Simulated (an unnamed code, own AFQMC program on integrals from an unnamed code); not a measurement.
# GaSiH₂ (quartet): AFQMC on the coupled-cluster ladder at scale of all distances = 2.431, cc-pVDZ

How near does AFQMC come to the top of the ladder for GaSiH₂ (quartet)?

Method: cc-pVDZ, frozen cores; program: unnamed code, Gaussian basis, and an in-house AFQMC program on its integrals; all values are calculated.

To be run: PBE (unrestricted); r2SCAN (unrestricted); PBE0 (unrestricted); B3LYP (unrestricted); B2PLYP (unrestricted); CCSD(T) on natural orbitals of UHF; CCSDT(Q) on natural orbitals of UHF; Phaseless AFQMC, CISD trial on ROHF; CCSD(T) on UHF.

5 further runs of the same task are left out: 5 that didn't finish. Runs told in other sessions of the task aren't counted.

**1. The geometry**

The geometry derives from a PBE0/def2-TZVP stationary point (not a proven minimum). All distances are scaled together. No spin-orbit coupling is included. The filled d shell of Ga may be among the frozen orbitals whatever the setting's name suggests.

4 atoms, charge 0, spin multiplicity 4.

Atoms are counted from 1 here; the program's logs count them from 0.

No contacts short enough for the rule that draws bonds.

**2. PBE (unrestricted)**

Input file in.yaml:

```yaml
crystal:
  periodic: [false, false, false]
  atoms:
    - {symbol: Si, position_ang: [0.000000, 0.000000, 4.226097]}
    - {symbol: Ga, position_ang: [0.000000, 0.000000, -1.608797]}
    - {symbol: H, position_ang: [0.000000, -3.435375, -3.235260]}
    - {symbol: H, position_ang: [0.000000, 3.435375, -3.235260]}
basis:
  gaussian: {orbitals: cc-pVDZ}
magnetization: {spin_polarized: true, initial_magnetization: 3}
hamiltonian: {xc: {name: PBE}}
output: {orbitals: {seedname: orbitals}}
```

Launch:

```bash
$ dft run in.yaml --threads 1 --pin off --events-out ev --progress --plain --max-ram 1382MiB
```

Output:

```text
Functional definition: PBE
  name "PBE"
  cite "Perdew, Burke & Ernzerhof, Phys. Rev. Lett. 77, 3865 (1996) doi:10.1103/PhysRevLett.77.3865"
  parent pbe
  parameter kappa = 0.804
  parameter beta = 0.06672455060314922
  exchange = pbe_x(kappa = kappa, mu = beta*pi^2/3)
  correlation = pbe_c(beta = beta)
597 factors; integrals over basis functions are off by at most 3.0e-4 eV
mean field evaluation 1: about -60263.2405 eV, gradient 1.0e1 eV
mean field evaluation 2: about -60220.6768 eV, gradient 3.5e1 eV
mean field evaluation 4: about -60249.7797 eV, gradient 2.3e1 eV
mean field evaluation 8: about -60265.4755 eV, gradient 1.7e-2 eV
mean field evaluation 16: about -60265.4757 eV, gradient 6.0e-2 eV
mean field evaluation 32: about -60265.4821 eV, gradient 2.0e-5 eV
mean field evaluation 64: about -60265.4545 eV, gradient 5.4e-3 eV
mean field evaluation 96: about -60265.2823 eV, gradient 1.6e-2 eV
mean field evaluation 128: about -60265.3148 eV, gradient 2.8e0 eV
mean field evaluation 160: about -60265.4604 eV, gradient 2.7e-1 eV
mean field evaluation 192: about -60260.2439 eV, gradient 9.8e0 eV
mean field evaluation 224: about -60265.4764 eV, gradient 1.6e-1 eV
mean field evaluation 256: about -60265.2828 eV, gradient 2.5e-2 eV
mean field -60265.48205953 eV, -2214.7156162769 hartree, gradient 9.8e-7 eV, S^2 4.286197; 18 other end points of the search recorded, 0 dependent functions left out
reference -60265.48211568 eV, -2214.7156183404 hartree; 25, 22 occupied and 30, 33 virtual orbitals, 597 factors
Total energy: -60265.48211568 eV, -2214.7156183404 hartree
```

It took 40 s on 1 thread of Intel Xeon Platinum 8259CL at 2.50GHz (Skylake/Cascade Lake), shared host.

From the report: ⟨S²⟩ of the determinant 4.286 (pure quartet: 3.75). The determinant of PBE (⟨S²⟩ 4.29) is far from a pure spin state, so its energy mixes those of several spin states; that is harmless only where they are near-degenerate.

**3. r2SCAN (unrestricted)**

Edit in.yaml of step 2 so:

```diff
@@ -10,3 +10,2 @@
 magnetization: {spin_polarized: true, initial_magnetization: 3}
-hamiltonian: {xc: {name: PBE}}
-output: {orbitals: {seedname: orbitals}}
+hamiltonian: {xc: {name: r2SCAN}}
```

Same command.

Output, cut to the lines that bear on the results:

```text
Functional definition: r2SCAN
  name "r2SCAN"
  cite "Furness, Kaplan, Ning, Perdew & Sun, J. Phys. Chem. Lett. 11, 8208 (2020) doi:10.1021/acs.jpclett.0c02405"
  cite "Furness, Kaplan, Ning, Perdew & Sun, J. Phys. Chem. Lett. 11, 9248 (2020) doi:10.1021/acs.jpclett.0c03077"
  parent r2scan
[...]
597 factors; integrals over basis functions are off by at most 3.0e-4 eV
[...]
mean field -60276.31034154 eV, -2215.1135483009 hartree, gradient 1.9e-6 eV, S^2 4.420394; 16 other end points of the search recorded, 0 dependent functions left out
reference -60276.31036108 eV, -2215.1135490190 hartree; 25, 22 occupied and 30, 33 virtual orbitals, 597 factors
Total energy: -60276.31036108 eV, -2215.1135490190 hartree
```

It took 61 s on 1 thread of Intel Xeon Platinum 8259CL at 2.50GHz (Skylake/Cascade Lake), shared host.

From the report: ⟨S²⟩ of the determinant 4.420 (pure quartet: 3.75). The determinant of r2SCAN (⟨S²⟩ 4.42) is far from a pure spin state, so its energy mixes those of several spin states; that is harmless only where they are near-degenerate.

**4. PBE0 (unrestricted)**

Edit in.yaml of step 3 so:

```diff
@@ -10,2 +10,3 @@
 magnetization: {spin_polarized: true, initial_magnetization: 3}
-hamiltonian: {xc: {name: r2SCAN}}
+hamiltonian: {xc: {name: PBE0}}
+output: {orbitals: {seedname: orbitals}}
```

Same command.

Output, cut to the lines that bear on the results:

```text
Functional definition: PBE0
  name "PBE0"
  cite "Adamo & Barone, J. Chem. Phys. 110, 6158 (1999) doi:10.1063/1.478522"
  cite "Perdew, Burke & Ernzerhof, Phys. Rev. Lett. 77, 3865 (1996) doi:10.1103/PhysRevLett.77.3865"
  parent pbe
[...]
597 factors; integrals over basis functions are off by at most 3.0e-4 eV
[...]
mean field -60267.21510075 eV, -2214.7793043668 hartree, gradient 7.6e-6 eV, S^2 4.496878; 15 other end points of the search recorded, 0 dependent functions left out
reference -60267.21514383 eV, -2214.7793059502 hartree; 25, 22 occupied and 30, 33 virtual orbitals, 597 factors
Total energy: -60267.21514383 eV, -2214.7793059502 hartree
```

Run time: 49 s. Hardware: 1 thread of Intel Xeon Platinum 8259CL at 2.50GHz (Skylake/Cascade Lake), shared host.

From the report: ⟨S²⟩ of the determinant 4.497 (pure quartet: 3.75). The determinant of PBE0 (⟨S²⟩ 4.50) is far from a pure spin state, so its energy mixes those of several spin states; that is harmless only where they are near-degenerate.

**5. B3LYP (unrestricted)**

Edit in.yaml of step 4 so:

```diff
@@ -10,3 +10,2 @@
 magnetization: {spin_polarized: true, initial_magnetization: 3}
-hamiltonian: {xc: {name: PBE0}}
-output: {orbitals: {seedname: orbitals}}
+hamiltonian: {xc: {name: B3LYP}}
```

The command is unchanged.

Output, cut to the lines that bear on the results:

```text
Functional definition: B3LYP
  name "B3LYP"
  cite "Stephens, Devlin, Chabalowski & Frisch, J. Phys. Chem. 98, 11623 (1994) doi:10.1021/j100096a001"
  cite "Becke, Phys. Rev. A 38, 3098 (1988) doi:10.1103/PhysRevA.38.3098"
  cite "Lee, Yang & Parr, Phys. Rev. B 37, 785 (1988) doi:10.1103/PhysRevB.37.785"
  cite "Vosko, Wilk & Nusair, Can. J. Phys. 58, 1200 (1980) doi:10.1139/p80-159"
[...]
597 factors; integrals over basis functions are off by at most 3.0e-4 eV
[...]
mean field -60279.77070586 eV, -2215.2407143443 hartree, gradient 2.4e-6 eV, S^2 4.320984; 20 other end points of the search recorded, 0 dependent functions left out
reference -60279.77104942 eV, -2215.2407269697 hartree; 25, 22 occupied and 30, 33 virtual orbitals, 597 factors
Total energy: -60279.77104942 eV, -2215.2407269697 hartree
```

It took 43 s on 1 thread of Intel Xeon Platinum 8259CL at 2.50GHz (Skylake/Cascade Lake), shared host.

From the report: ⟨S²⟩ of the determinant 4.321 (pure quartet: 3.75). The determinant of B3LYP (⟨S²⟩ 4.32) is far from a pure spin state, so its energy mixes those of several spin states; that is harmless only where they are near-degenerate.

**6. B2PLYP (unrestricted)**

Edit in.yaml of step 5 so:

```diff
@@ -10,2 +10,3 @@
 magnetization: {spin_polarized: true, initial_magnetization: 3}
-hamiltonian: {xc: {name: B3LYP}}
+hamiltonian: {xc: {name: B2PLYP}}
+correlation: {electrons: outside_noble_gas}
```

The command is unchanged.

Output, cut to the lines that bear on the results:

```text
Functional definition: B2PLYP
  name "B2PLYP"
  cite "Grimme, J. Chem. Phys. 124, 034108 (2006) doi:10.1063/1.2148954"
  cite "Becke, Phys. Rev. A 38, 3098 (1988) doi:10.1103/PhysRevA.38.3098"
  cite "Lee, Yang & Parr, Phys. Rev. B 37, 785 (1988) doi:10.1103/PhysRevB.37.785"
[...]
597 factors; integrals over basis functions are off by at most 3.0e-4 eV
[...]
mean field -60262.07285153 eV, -2214.5903301938 hartree, gradient 6.0e-6 eV, S^2 4.564130; 15 other end points of the search recorded, 0 dependent functions left out
19 core orbitals not correlated: weight in the atoms' cores, before any rotation towards them, 1.000 or more for the frozen orbitals, at most 0.000 for the correlated occupied ones
reference -60262.07307007 eV, -2214.5903382247 hartree; 6, 3 occupied and 30, 33 virtual orbitals, 597 factors
second order -2.75874409 eV of doubles, -0.00000000 eV of singles
Total energy: -60262.81793097 eV, -2214.6177113580 hartree
```

It took 94 s on 1 thread of Intel Xeon Platinum 8259CL at 2.50GHz (Skylake/Cascade Lake), shared host.

From the report: ⟨S²⟩ of the determinant 4.564 (pure quartet: 3.75). The determinant of B2PLYP (⟨S²⟩ 4.56) is far from a pure spin state, so its energy mixes those of several spin states; that is harmless only where they are near-degenerate.

**7. CCSD(T) on natural orbitals of UHF**

Edit in.yaml of step 6 so:

```diff
@@ -9,4 +9,3 @@
   gaussian: {orbitals: cc-pVDZ}
-magnetization: {spin_polarized: true, initial_magnetization: 3}
-hamiltonian: {xc: {name: B2PLYP}}
-correlation: {electrons: outside_noble_gas}
+magnetization: {spin_polarized: false, initial_magnetization: 3}
+correlation: {method: ccsd_t, electrons: outside_noble_gas, hamiltonian_folder: ham}
```

Launched as before.

Output, cut to the lines that bear on the results:

```text
Functional definition: HF
  name "HF"
  cite "Fock, Z. Phys. 61, 126 (1930) doi:10.1007/BF01340294"
  parent pbe
[...]
597 factors; integrals over basis functions are off by at most 3.0e-4 eV
[...]
mean field -60218.14358230 eV, -2212.9759593256 hartree, gradient 2.1e-6 eV, S^2 3.750000; 43 other end points of the search recorded, 0 dependent functions left out
[...]
determinant -60218.14358230 eV, -2212.9759593256 hartree, with singles and doubles -60221.73132894 eV, -2213.1078065828 hartree
determinant -60218.13512598 eV, -2212.9756485618 hartree, with singles and doubles -60222.88597313 eV, -2213.1502389743 hartree
determinant -60218.11354363 eV, -2212.9748554249 hartree, with singles and doubles -60221.70418582 eV, -2213.1068090915 hartree
determinant -60218.11351508 eV, -2212.9748543758 hartree, with singles and doubles -60221.70417270 eV, -2213.1068086094 hartree
[...]
determinant -60215.66873868 eV, -2212.8850105001 hartree, with singles and doubles -60222.89922681 eV, -2213.1507260381 hartree
determinant -60215.66873868 eV, -2212.8850105001 hartree, with singles and doubles -60222.93236300 eV, -2213.1519437705 hartree
the reference fills the natural orbitals of an unrestricted determinant, so it is not stationary
unrestricted determinant -60219.98226853 eV, -2213.0435297985 hartree, S^2 4.7029
19 core orbitals not correlated: weight in the atoms' cores, before any rotation towards them, 1.000 or more for the frozen orbitals, at most 0.000 for the correlated occupied ones
reference -60215.66873868 eV, -2212.8850105001 hartree; 6, 3 occupied and 30, 33 virtual orbitals, 597 factors
second order -4.21437914 eV of doubles, -2.01638869 eV of singles
cycle   1  -7.26362304 eV  change    1.3e-6 eV  update   1.5e-6
cycle   2  -7.26362176 eV  change    1.3e-6 eV  update   1.3e-6
perturbative correction -0.14567171 eV, -0.0053533366 hartree
WARN: these amplitudes may be one of several solutions (largest doubles amplitude 0.30, level shift 6.76 eV)
Total energy: -60223.07803215 eV, -2213.1572970129 hartree
```

Run time: 2.1 min. Hardware: 1 thread of Intel Xeon Platinum 8259CL at 2.50GHz (Skylake/Cascade Lake), shared host.

From the report: correlation -7.4093 eV; T1 0.146; largest double amplitude 0.30. The report flags that the cluster equations may have other roots.

This run also writes the integrals to the folder ham.

(Part 1 of 2 ends here.)
